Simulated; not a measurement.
# K2CaC2O6 (Butschliite): field gradients as cell or settings change, part 2 of 3

Starting from relaxed positions, K2CaC2O6 (Butschliite) is deformed in several ways, and the gradients at the nuclei are followed. The cell is an entry of the Crystallography Open Database (COD).

DFT, PBE, plane-wave PAW, default files, scalar-relativistic. The steps go on from the part before.

### 3 Volume scaled by 0.99, ions relaxed

Input file input.yaml:

```yaml
crystal:
  lattice:
    - [2.6820995983, 1.5485109251, 6.0317590461]
    - [-2.6820995983, 1.5485109251, 6.0317590461]
    - [0.0, -3.0970218502, 6.0317590461]
  atoms:
    - { symbol: K, position: [0.2093739027, 0.2093739027, 0.2093739027] }
    - { symbol: K, position: [0.7906260973, 0.7906260973, 0.7906260973] }
    - { symbol: Ca, position: [0.0, 0.0, 0.0] }
    - { symbol: C, position: [0.5878533175, 0.5878533175, 0.5878533175] }
    - { symbol: C, position: [0.4121466825, 0.4121466825, 0.4121466825] }
    - { symbol: O, position: [0.7262633134, 0.3093831034, 0.7262633134] }
    - { symbol: O, position: [0.7262633134, 0.7262633134, 0.3093831034] }
    - { symbol: O, position: [0.3093831034, 0.7262633134, 0.7262633134] }
    - { symbol: O, position: [0.2737366866, 0.6906168966, 0.2737366866] }
    - { symbol: O, position: [0.6906168966, 0.2737366866, 0.2737366866] }
    - { symbol: O, position: [0.2737366866, 0.2737366866, 0.6906168966] }
kpoints:
  mp_grid: { grid: [5, 5, 5] }
scf:
  occupations: { method: fermi_dirac, width: 0.02 }
hamiltonian:
  xc: pbe
  pseudopotentials: { kind: paw }
output:
  forces: true
  stress: true
  populations: true
  efg:
    quadrupole_moments_barn: { K: 0.0603, Ca: -0.0408, O: -0.02558 }
    contact_densities: true
relax:
  f_tol: 0.02
  max_steps: 60
```

The run is started by

```console
> dft run input.yaml --threads 1 --pin off --max-ram 3072MiB --backend cpu --events-out ev --progress --plain --runs-dir out
```

The program printed:

```text
Warning: output.stress: scf.convergence.dr2_threshold = 1e-7 eV (the SCF's general default) is looser than the 1.1e-9 eV advised for a printed stress (1e-10 eV for each atom of the cell: 11). What an SCF threshold leaves in a stress goes as its square root, and in the free energy as the threshold itself, and one threshold admits the most on a small cell: of the crystals measured, under no hybrid functional and no lock of the moments, on runs that ended without the residual-converged pass, on stresses that held no estimate of that error, the worst erred by over 100 MPa in a component at 1e-7 eV an atom and by under 5 at 1e-10. Every solve of this run answers to scf.convergence.dr2_threshold, and the tensor of one is reported: a single SCF on the reported geometry and on this run's grids (its basis.xc_grid and basis.ecutrho_ratio typed), with scf.convergence.dr2_threshold at 1.1e-9 eV or tighter, prints it and tightens no other solve. Else set scf.convergence.dr2_threshold to 1.1e-9 eV or tighter. The threshold is an SCF's pass mark: one that does not reach it within its budget of iterations ends unconverged, or closes short of it on a stop that the run arms, and scf.convergence.dr2_threshold's page says what that costs each kind of run
Warning: RAYON_NUM_THREADS=1 ignored (pool sized by the plan → 1); use --threads N
Engine: dft, x86_64-unknown-linux-gnu
Pseudopotentials: kind: paw
Pseudopotential: K, paw, valence charge 9, recommended cutoff 420 eV (normal), K.paw
Pseudopotential: Ca, paw, valence charge 10, recommended cutoff 420 eV (normal), Ca.paw
Pseudopotential: C, paw, valence charge 4, recommended cutoff 420 eV (normal), C.paw
Pseudopotential: O, paw, valence charge 6, recommended cutoff 420 eV (normal), O.paw
Functional definition: PBE
  parameter kappa = 0.804
  parameter beta = 0.06672455060314922
  exchange = pbe_x(kappa = kappa, mu = beta*pi^2/3)
  correlation = pbe_c(beta = beta)
Crystal: 11 atoms, lattice volume = 150.309 Å³
Basis set: ecut = 420 eV, 2949 PW (Γ), exchange–correlation on 96×96×96 points (8 copies of the dense FFT grid, shifted against one another)
Bands: 47, of which v1, the nominal top of the filled ones, is band 36 counted from 1 (35 counted from 0)
Symmetry: 12 space group operations
Space group: R-3m (ITA 166), of the structure as read, at distance tolerance 5.3e-5 Å
k-points: 19 of 125
Non-local potential: K, projectors of the file, l = 0: 3, l = 1: 2, l = 2: 2
Non-local potential: Ca, projectors of the file, l = 0: 3, l = 1: 2, l = 2: 2
Non-local potential: C, projectors of the file, l = 0: 2, l = 1: 2, l = 2: 1
Non-local potential: O, projectors of the file, l = 0: 2, l = 1: 2, l = 2: 1
PAW form: soft (Blöchl's): semilocal exchange-correlation on the pseudo side does not see the compensation charge
PAW one-centre angular grid: K, 110 points (default); XC on 64 Gauss nodes
PAW one-centre angular grid: Ca, 110 points (default); XC on 64 Gauss nodes
PAW one-centre angular grid: C, 110 points (default); XC on 64 Gauss nodes
PAW one-centre angular grid: O, 110 points (default); XC on 64 Gauss nodes
Initial density: superposition of atomic densities (neutral atoms: chi_scale 0, normalization atom), corrected by the library's trained network
Initial wavefunctions: pseudopotential atomic-orbital guess
Functional: x = pbe(κ = 0.804, μ = 0.2195149727645171), c = pbe(β = 0.06672455060314922)
SCF iter   1: F=—  HF=-8806.278202 eV  |F-HF|=—  |Δ(HF+E_count)|=         —  Δρ=1.05e-3  dr2=3.10e-4  ethr=1.77e-3  ⟨swp⟩=8.2  Hψ=4163  notcnv=0  defer=7
preconditioner: auto → Resta (q_TF=auto, 2.413 Å⁻¹)  ε∞=3.2  [insulator: Δε(μ)=4.553 eV  Ē_g=16.609 eV  σ=0.020 eV  W_gap=1.00  n_scr=34 (ndim 8)  ℏωp=24.6 eV  f_vac=0.062  D(μ)=0.00/eV (n_scr^D=0)  ε∞_Penn≈3.2]
SCF iter   2: F=—  HF=-8806.281525 eV  |F-HF|=—  |Δ(HF+E_count)|=   3.32e-3  Δρ=5.52e-4  dr2=8.05e-5  ethr=4.31e-7  ⟨swp⟩=3.0  Hψ=2366  notcnv=0  defer=87
SCF iter   3: F=—  HF=-8806.282430 eV  |F-HF|=—  |Δ(HF+E_count)|=   9.05e-4  Δρ=1.43e-4  dr2=1.02e-5  ethr=1.39e-8  ⟨swp⟩=3.0  Hψ=3401  notcnv=0
iter 4 did not close the SCF: its close was put off for the readings that it lacked (scf_convergence_deferred on its scf_iter line)
SCF iter   4: F=-8806.282492 eV  HF=-8806.282491 eV  |F-HF|=7.56e-7  |Δ(HF+E_count)|=   6.09e-5  Δρ=4.46e-5  dr2=1.41e-6  ethr=1.41e-8  ⟨swp⟩=2.0  Hψ=1428  notcnv=0  defer=92
iter 5 did not close the SCF: its close was put off for the readings that it lacked (scf_convergence_deferred on its scf_iter line)
SCF iter   5: F=-8806.282492 eV  HF=-8806.282492 eV  |F-HF|=5.04e-7  |Δ(HF+E_count)|=   6.52e-7  Δρ=2.22e-5  dr2=3.05e-7  ethr=1.96e-9  ⟨swp⟩=2.0  Hψ=1428  notcnv=0  defer=92
SCF iter   6: F=-8806.282492 eV  HF=-8806.282492 eV  |F-HF|=1.09e-8  |Δ(HF+E_count)|=   5.61e-7  Δρ=2.21e-6  dr2=7.20e-9  ethr=4.23e-10  ⟨swp⟩=1.0  Hψ=2369  notcnv=0
SCF 1 converged in 6 iterations: F = -8806.282492 eV  dr2 = 7.20e-9
relax step   1: F+E_penalty+E_count = -8806.28249219 eV  Δ(F+E_penalty+E_count) = +0.000e0 eV  max|allowed force component| = 2.327e-1 eV/Å  Δτ_max = 0.0000 Å  (6 SCF iters, dr2 threshold 1.00e-5 eV, accepted)
Initial density: handed on by an earlier stage of this run
Initial wavefunctions: those handed on with the density
iter 1 solved again at ethr=4.70e-6 eV; its pass at ethr=3.10e-3 eV (dr2=3.38e-3 eV) is discarded
SCF iter   1: F=—  HF=-8806.285435 eV  |F-HF|=—  |Δ(HF+E_count)|=         —  Δρ=1.85e-3  dr2=3.59e-3  ethr=4.70e-6  ⟨swp⟩=2.0  Hψ=2803  notcnv=0  defer=89
preconditioner: auto → Resta (q_TF=auto, 2.413 Å⁻¹)  ε∞=3.2  [insulator: Δε(μ)=4.505 eV  Ē_g=16.596 eV  σ=0.020 eV  W_gap=1.00  n_scr=34 (ndim 8)  ℏωp=24.6 eV  f_vac=0.063  D(μ)=0.00/eV (n_scr^D=0)  ε∞_Penn≈3.2]
SCF iter   2: F=—  HF=-8806.284596 eV  |F-HF|=—  |Δ(HF+E_count)|=   8.39e-4  Δρ=8.25e-4  dr2=6.14e-4  ethr=4.70e-6  ⟨swp⟩=2.1  Hψ=1180  notcnv=0  defer=89
SCF iter   3: F=—  HF=-8806.284634 eV  |F-HF|=—  |Δ(HF+E_count)|=   3.85e-5  Δρ=2.14e-4  dr2=5.22e-5  ethr=8.53e-7  ⟨swp⟩=2.0  Hψ=1098  notcnv=0  defer=89
SCF iter   4: F=—  HF=-8806.284631 eV  |F-HF|=—  |Δ(HF+E_count)|=   3.66e-6  Δρ=9.04e-5  dr2=1.17e-5  ethr=7.25e-8  ⟨swp⟩=2.0  Hψ=1431  notcnv=0  defer=89
SCF iter   5: F=-8806.284630 eV  HF=-8806.284629 eV  |F-HF|=3.38e-7  |Δ(HF+E_count)|=   1.33e-6  Δρ=2.15e-5  dr2=5.44e-7  ethr=4.70e-9  ⟨swp⟩=4.1  Hψ=2821  notcnv=0
SCF 2 converged in 5 iterations: F = -8806.284630 eV  dr2 = 5.44e-7
relax step   2: F+E_penalty+E_count = -8806.28462955 eV  Δ(F+E_penalty+E_count) = -2.137e-3 eV  max|allowed force component| = 1.038e-1 eV/Å  Δτ_max = 0.0139 Å  (5 SCF iters, dr2 threshold 3.38e-6 eV, accepted)
SCF iter   1: F=—  HF=-8806.284456 eV  |F-HF|=—  |Δ(HF+E_count)|=         —  Δρ=9.90e-4  dr2=5.20e-4  ethr=7.68e-6  ⟨swp⟩=3.5  Hψ=2335  notcnv=0  defer=89
preconditioner: auto → Resta (q_TF=auto, 2.413 Å⁻¹)  ε∞=3.2  [insulator: Δε(μ)=4.559 eV  Ē_g=16.590 eV  σ=0.020 eV  W_gap=1.00  n_scr=34 (ndim 8)  ℏωp=24.6 eV  f_vac=0.062  D(μ)=0.00/eV (n_scr^D=0)  ε∞_Penn≈3.2]
SCF iter   2: F=—  HF=-8806.284508 eV  |F-HF|=—  |Δ(HF+E_count)|=   5.19e-5  Δρ=4.68e-4  dr2=1.01e-4  ethr=7.22e-7  ⟨swp⟩=2.4  Hψ=1447  notcnv=0  defer=89
SCF iter   3: F=—  HF=-8806.284506 eV  |F-HF|=—  |Δ(HF+E_count)|=   2.29e-6  Δρ=1.11e-4  dr2=1.14e-5  ethr=1.40e-7  ⟨swp⟩=2.1  Hψ=1152  notcnv=0  defer=89
SCF iter   4: F=—  HF=-8806.284505 eV  |F-HF|=—  |Δ(HF+E_count)|=   1.37e-6  Δρ=3.03e-5  dr2=1.52e-6  ethr=1.59e-8  ⟨swp⟩=2.0  Hψ=1429  notcnv=0  defer=89
SCF iter   5: F=-8806.284504 eV  HF=-8806.284504 eV  |F-HF|=4.12e-8  |Δ(HF+E_count)|=   1.31e-7  Δρ=9.46e-6  dr2=1.59e-7  ethr=9.35e-10  ⟨swp⟩=4.0  Hψ=2681  notcnv=0
SCF 3 converged in 5 iterations: F = -8806.284504 eV  dr2 = 1.59e-7
relax step   3: F+E_penalty+E_count = -8806.28450444 eV  Δ(F+E_penalty+E_count) = +1.251e-4 eV  max|allowed force component| = 1.240e-1 eV/Å  Δτ_max = 0.0074 Å  (5 SCF iters, dr2 threshold 6.74e-7 eV, rejected (line search))
SCF iter   1: F=—  HF=-8806.284582 eV  |F-HF|=—  |Δ(HF+E_count)|=         —  Δρ=9.91e-4  dr2=5.20e-4  ethr=7.22e-6  ⟨swp⟩=3.2  Hψ=2329  notcnv=0  defer=89
preconditioner: auto → Resta (q_TF=auto, 2.413 Å⁻¹)  ε∞=3.2  [insulator: Δε(μ)=4.513 eV  Ē_g=16.604 eV  σ=0.020 eV  W_gap=1.00  n_scr=34 (ndim 8)  ℏωp=24.6 eV  f_vac=0.063  D(μ)=0.00/eV (n_scr^D=0)  ε∞_Penn≈3.2]
SCF iter   2: F=—  HF=-8806.284505 eV  |F-HF|=—  |Δ(HF+E_count)|=   7.68e-5  Δρ=4.69e-4  dr2=1.02e-4  ethr=7.22e-7  ⟨swp⟩=2.4  Hψ=1447  notcnv=0  defer=89
SCF iter   3: F=—  HF=-8806.284503 eV  |F-HF|=—  |Δ(HF+E_count)|=   2.06e-6  Δρ=1.14e-4  dr2=1.23e-5  ethr=1.41e-7  ⟨swp⟩=2.1  Hψ=1152  notcnv=0  defer=89
SCF iter   4: F=—  HF=-8806.284630 eV  |F-HF|=—  |Δ(HF+E_count)|=   1.27e-4  Δρ=3.01e-5  dr2=1.51e-6  ethr=1.71e-8  ⟨swp⟩=2.0  Hψ=1429  notcnv=0  defer=89
SCF iter   5: F=—  HF=-8806.284630 eV  |F-HF|=—  |Δ(HF+E_count)|=   1.20e-7  Δρ=9.01e-6  dr2=1.55e-7  ethr=2.10e-9  ⟨swp⟩=2.3  Hψ=1256  notcnv=0  defer=89
SCF iter   6: F=-8806.284630 eV  HF=-8806.284630 eV  |F-HF|=5.69e-9  |Δ(HF+E_count)|=   5.78e-8  Δρ=1.91e-6  dr2=4.97e-9  ethr=1.39e-10  ⟨swp⟩=4.0  Hψ=2770  notcnv=0
SCF 4 converged in 6 iterations: F = -8806.284630 eV  dr2 = 4.97e-9
relax step   4: F+E_penalty+E_count = -8806.28462964 eV  Δ(F+E_penalty+E_count) = -9.589e-8 eV  max|allowed force component| = 1.039e-1 eV/Å  Δτ_max = 0.0000 Å  (6 SCF iters, accepted)
SCF iter   1: F=—  HF=-8806.284458 eV  |F-HF|=—  |Δ(HF+E_count)|=         —  Δρ=9.87e-4  dr2=5.19e-4  ethr=7.20e-6  ⟨swp⟩=3.0  Hψ=2323  notcnv=0  defer=89
preconditioner: auto → Resta (q_TF=auto, 2.413 Å⁻¹)  ε∞=3.2  [insulator: Δε(μ)=4.560 eV  Ē_g=16.590 eV  σ=0.020 eV  W_gap=1.00  n_scr=34 (ndim 8)  ℏωp=24.6 eV  f_vac=0.062  D(μ)=0.00/eV (n_scr^D=0)  ε∞_Penn≈3.2]
SCF iter   2: F=—  HF=-8806.284510 eV  |F-HF|=—  |Δ(HF+E_count)|=   5.15e-5  Δρ=4.68e-4  dr2=1.02e-4  ethr=7.21e-7  ⟨swp⟩=2.3  Hψ=1423  notcnv=0  defer=89
SCF iter   3: F=—  HF=-8806.284507 eV  |F-HF|=—  |Δ(HF+E_count)|=   2.66e-6  Δρ=1.10e-4  dr2=1.18e-5  ethr=1.42e-7  ⟨swp⟩=2.1  Hψ=1151  notcnv=0  defer=89
SCF iter   4: F=-8806.284505 eV  HF=-8806.284506 eV  |F-HF|=4.47e-7  |Δ(HF+E_count)|=   1.41e-6  Δρ=3.08e-5  dr2=1.61e-6  ethr=2.99e-9  ⟨swp⟩=4.9  Hψ=3091  notcnv=0
SCF 5 converged in 4 iterations: F = -8806.284505 eV  dr2 = 1.61e-6
relax step   5: F+E_penalty+E_count = -8806.28450531 eV  Δ(F+E_penalty+E_count) = +1.243e-4 eV  max|allowed force component| = 1.242e-1 eV/Å  Δτ_max = 0.0074 Å  (4 SCF iters, dr2 threshold 2.15e-6 eV, rejected (line search))
SCF iter   1: F=—  HF=-8806.285187 eV  |F-HF|=—  |Δ(HF+E_count)|=         —  Δρ=5.49e-4  dr2=2.60e-4  ethr=3.23e-6  ⟨swp⟩=3.0  Hψ=2208  notcnv=0  defer=89
preconditioner: auto → Resta (q_TF=auto, 2.413 Å⁻¹)  ε∞=3.2  [insulator: Δε(μ)=4.536 eV  Ē_g=16.598 eV  σ=0.020 eV  W_gap=1.00  n_scr=34 (ndim 8)  ℏωp=24.6 eV  f_vac=0.062  D(μ)=0.00/eV (n_scr^D=0)  ε∞_Penn≈3.2]
SCF iter   2: F=—  HF=-8806.285125 eV  |F-HF|=—  |Δ(HF+E_count)|=   6.17e-5  Δρ=2.53e-4  dr2=4.56e-5  ethr=3.61e-7  ⟨swp⟩=2.4  Hψ=1525  notcnv=0  defer=89
SCF iter   3: F=—  HF=-8806.285250 eV  |F-HF|=—  |Δ(HF+E_count)|=   1.25e-4  Δρ=5.74e-5  dr2=3.08e-6  ethr=6.33e-8  ⟨swp⟩=2.0  Hψ=1225  notcnv=0  defer=89
SCF iter   4: F=—  HF=-8806.285250 eV  |F-HF|=—  |Δ(HF+E_count)|=   5.13e-7  Δρ=1.88e-5  dr2=4.98e-7  ethr=4.28e-9  ⟨swp⟩=2.0  Hψ=1431  notcnv=0  defer=89
SCF iter   5: F=-8806.285250 eV  HF=-8806.285250 eV  |F-HF|=1.19e-8  |Δ(HF+E_count)|=   8.71e-8  Δρ=5.16e-6  dr2=4.04e-8  ethr=1.39e-10  ⟨swp⟩=4.0  Hψ=2785  notcnv=0
SCF 6 converged in 5 iterations: F = -8806.285250 eV  dr2 = 4.04e-8
relax step   6: F+E_penalty+E_count = -8806.28524954 eV  Δ(F+E_penalty+E_count) = -6.199e-4 eV  max|allowed force component| = 1.505e-2 eV/Å  Δτ_max = 0.0037 Å  (5 SCF iters, accepted)
NSCF: frozen V_eff on 19 k-points
the band table was solved once a step of the walk had ended and its energy, with any forces and stress, was formed, with the checks that follow a solve (4438 applications of the Hamiltonian). They found nothing against the state; the energy, forces and stress were not computed again (output.eigenvalues in the input reference)
SCF converged after 5 iterations
Free energy (F): -8806.285250 eV
Harris-Foulkes:  -8806.285250 eV  (|F-HF|=1.19e-8)
Internal energy: -8806.285250 eV  (E = F + TS)
E sigma→0 (E₀):  -8806.285250 eV
Fermi energy:    7.069836 eV
--- Per-component energies (eV) ---
  E_band       = -473.771004
  E_kinetic    = 2027.855501
  E_local      = -4506.673623  (includes V_loc(G=0)·N_el)
  E_nonlocal   = 431.772401
  E_hartree    = 1556.300988
  E_xc         = -947.833216
  E_vxc        = -1186.648625  (∫ρ·V_xc dr)
  E_paw        = -3571.346054  (= ΣΔE_a)
  E_vpaw       = -352.694247  (= ΣTr[D̂ρ^β])
  E_aug_tail   = 0.014872  (compensation charges beyond the density's cutoff)
  E_ewald      = -3796.376117
  E_smearing   = -0.000000  (= −TS)
  E_closure    = -0.000000  (closes the sum)
  Σ components = -8806.285250   (vs F -8806.285250, Δ=0.00e0)
--- Forces (eV/Å), atoms counted from 1 ---
  atom   1  K      0.00000000    -0.00000000     0.00496586
  atom   2  K      0.00000000     0.00000000    -0.00496586
  atom   3  Ca     0.00000000     0.00000000     0.00000000
  atom   4  C      0.00000000    -0.00000000     0.00349852
  atom   5  C      0.00000000     0.00000000    -0.00349852
  atom   6  O      0.01303094    -0.00752342     0.00486934
  atom   7  O      0.00000000     0.01504683     0.00486934
  atom   8  O     -0.01303094    -0.00752342     0.00486934
  atom   9  O     -0.01303094     0.00752342    -0.00486934
  atom  10  O      0.01303094     0.00752342    -0.00486934
  atom  11  O      0.00000000    -0.01504683    -0.00486934
  max |Σ_I F_I| component: 1.73e-18 eV/Å
--- Stress (GPa, compression-positive) ---
        2.886172       0.000000       0.000000
        0.000000       2.886172       0.000000
        0.000000       0.000000       2.171664
  P = ⅓ Tr σ = 2.6480 GPa (26.480 kbar)
--- PAW observables at the nuclei: V_zz in 10²¹ V/m², potentials from the cell's mean, atoms counted from 1 ---
  atom   1  K  V_zz =    +2.162707   η = 0.0000   by run symmetry: allowed   C_q = +3.1533 MHz
            electrostatic potential = -2065.267845 V   contact ρ = 34766.889899 e/Å³
  atom   2  K  V_zz =    +2.162707   η = 0.0000   by run symmetry: allowed   C_q = +3.1533 MHz
            electrostatic potential = -2065.267845 V   contact ρ = 34766.889899 e/Å³
  atom   3  Ca V_zz =    -0.271576   η = 0.0000   by run symmetry: allowed   C_q = +0.2679 MHz
            electrostatic potential = -2213.306682 V   contact ρ = 41252.828229 e/Å³
  atom   4  C  V_zz =    +2.604408   η = 0.0000   by run symmetry: allowed
            electrostatic potential = -408.803042 V   contact ρ = 867.168036 e/Å³
  atom   5  C  V_zz =    +2.604408   η = 0.0000   by run symmetry: allowed
            electrostatic potential = -408.803042 V   contact ρ = 867.168036 e/Å³
  atom   6  O  V_zz =   +11.997319   η = 0.9867   by run symmetry: allowed   C_q = -7.4206 MHz
            electrostatic potential = -620.154416 V   contact ρ = 2156.109886 e/Å³
  atom   7  O  V_zz =   +11.997319   η = 0.9867   by run symmetry: allowed   C_q = -7.4206 MHz
            electrostatic potential = -620.154416 V   contact ρ = 2156.109887 e/Å³
  atom   8  O  V_zz =   +11.997319   η = 0.9867   by run symmetry: allowed   C_q = -7.4206 MHz
            electrostatic potential = -620.154416 V   contact ρ = 2156.109886 e/Å³
  atom   9  O  V_zz =   +11.997319   η = 0.9867   by run symmetry: allowed   C_q = -7.4206 MHz
            electrostatic potential = -620.154416 V   contact ρ = 2156.109886 e/Å³
  atom  10  O  V_zz =   +11.997319   η = 0.9867   by run symmetry: allowed   C_q = -7.4206 MHz
            electrostatic potential = -620.154416 V   contact ρ = 2156.109886 e/Å³
  atom  11  O  V_zz =   +11.997319   η = 0.9867   by run symmetry: allowed   C_q = -7.4206 MHz
            electrostatic potential = -620.154416 V   contact ρ = 2156.109887 e/Å³
--- Band table (eV; the first three rows and the last of 19) ---
  k-point 0: bands = ["-33.5041", "-23.5108", "-23.4158", "-17.0162", "-16.9982", "-14.9274", "-14.9274", "-14.5504", "-13.8113", "-13.8113", "-13.4744", "-13.4744", "-7.1766", "-7.1766", "-7.1013", "-7.0390", "-6.8623", "-6.8623", "-3.4892", "-2.9185", "-1.5176", "-1.3191", "-1.3191", "-1.1245", "-1.1245", "-0.3755", "2.5824", "2.5824", "2.8159", "2.8159", "3.1733", "3.1733", "3.3296", "3.3296", "4.6299", "4.7953", "9.3301", "9.4466", "10.1092", "11.2686", "11.2686", "11.5670", "12.8524", "12.8524", "13.1432", "13.1432", "13.4085"]
  k-point 1: bands = ["-33.5040", "-23.5018", "-23.4229", "-17.0439", "-16.9691", "-14.9311", "-14.8475", "-14.7053", "-13.8298", "-13.6847", "-13.5560", "-13.4585", "-7.1642", "-7.1618", "-7.1309", "-6.9962", "-6.8444", "-6.8369", "-3.2791", "-2.9356", "-1.4539", "-1.3290", "-1.2928", "-1.2343", "-1.0895", "-0.4423", "2.6080", "2.6245", "2.6373", "2.8383", "2.9397", "3.1163", "3.2898", "3.3093", "4.4554", "4.6419", "9.6083", "9.8023", "10.1475", "11.2527", "11.4405", "11.6139", "12.6349", "12.9530", "12.9732", "13.2329", "13.3205"]
  k-point 2: bands = ["-33.5039", "-23.4814", "-23.4400", "-17.0851", "-16.9198", "-14.9807", "-14.9371", "-14.5649", "-13.8572", "-13.8545", "-13.4473", "-13.4355", "-7.1738", "-7.1416", "-7.1388", "-6.9200", "-6.8143", "-6.8061", "-3.0291", "-2.8004", "-1.5375", "-1.3532", "-1.2643", "-1.2465", "-1.0315", "-0.5488", "2.2994", "2.5505", "2.6323", "2.7368", "2.8562", "3.0071", "3.2671", "3.3171", "4.1848", "4.4008", "10.0275", "10.1028", "10.7098", "11.1546", "11.5811", "11.7047", "12.2982", "12.8604", "13.1539", "13.2292", "13.3574"]
  k-point 18: bands = ["-33.5040", "-23.5013", "-23.4233", "-17.0485", "-16.9641", "-14.9275", "-14.8465", "-14.7084", "-13.8531", "-13.6939", "-13.5476", "-13.4382", "-7.1596", "-7.1575", "-7.1168", "-6.9931", "-6.8450", "-6.8387", "-3.1788", "-3.0334", "-1.3618", "-1.3350", "-1.2239", "-1.1988", "-1.0483", "-0.7973", "2.5790", "2.6282", "2.8008", "2.9042", "2.9803", "3.0642", "3.0942", "3.2111", "4.5226", "4.5808", "9.8287", "9.8826", "11.0134", "11.2600", "11.4868", "11.8595", "12.0099", "12.7833", "13.0956", "13.2320", "13.4298"]
--- Relaxed structure (6 steps of the walk, 4 accepted, 0 SCFs on fresh bases) ---
  F+E_penalty+E_count = -8806.28524954 eV   max|allowed force component| = 1.505e-2 eV/Å
  atoms:
    - { symbol: K, position: [0.2086844856227518, 0.2086844856227518, 0.20868448562275183] }
    - { symbol: K, position: [0.791315514377248, 0.791315514377248, 0.7913155143772481] }
    - { symbol: Ca, position: [3.2718456698048497e-20, 2.169382876209523e-20, 2.4023606776802827e-20] }
    - { symbol: C, position: [0.5874590767877391, 0.5874590767877391, 0.5874590767877391] }
    - { symbol: C, position: [0.41254092321226077, 0.41254092321226077, 0.4125409232122609] }
    - { symbol: O, position: [0.7262190603503741, 0.30824794327480876, 0.7262190603503741] }
    - { symbol: O, position: [0.7262190603503742, 0.7262190603503742, 0.3082479432748089] }
    - { symbol: O, position: [0.30824794327480876, 0.7262190603503741, 0.7262190603503741] }
    - { symbol: O, position: [0.273780939649626, 0.6917520567251914, 0.2737809396496261] }
    - { symbol: O, position: [0.6917520567251914, 0.273780939649626, 0.2737809396496261] }
    - { symbol: O, position: [0.27378093964962597, 0.27378093964962597, 0.6917520567251914] }
--- Löwdin populations: 11 sites ---
  site symbol       q [e]
     0      K      8.1798
     1      K      8.1798
     2     Ca      8.2532
     3      C      3.3183
     4      C      3.3183
     5      O      6.6776
     6      O      6.6776
     7      O      6.6776
     8      O      6.6776
     9      O      6.6776
    10      O      6.6776
  spilling = 0.009516 (of n_electrons = 72.000000)
```

Wall time 20 s (1 thread of Intel Xeon 6975P-C (Granite Rapids), shared host); peak memory 0.55 GiB.

The steps of the relaxation:

```csv
step,energy change (eV),largest force component (eV/Å)
1,0.0000,0.233
2,-0.0021,0.104
3 (rejected),-0.0020,0.124
4,-0.0021,0.104
5 (rejected),-0.0020,0.124
6,-0.0028,0.015
```

Largest displacement: 0.012 Å (atom 1 and its like, K); mean 0.008 Å.

State: gap on the mesh 4.53 eV, largest force 0.016 eV/Å, pressure 2.6 GPa.

Beside the values of step 2 (V_zz in 10²¹ V/m²):

```csv
site,atoms,"V_zz, PBE relaxed","V_zz, V × 0.99","η, PBE relaxed","η, V × 0.99"
K,"1, 2",2.20,2.16,0.00,0.00
Ca,3,-0.15,-0.27,0.00,0.00
C,"4, 5",2.60,2.60,0.00,0.00
O,"6, 7, 8, …",12.03,12.00,0.98,0.99
```

The sizes of the gradients above 0.15 moved by 1.0 % in the median, 76 % at the site that moves most (small gradients counted from 0.15; Ca, -0.15 to -0.27).

(Continued in part 3 of 3.)
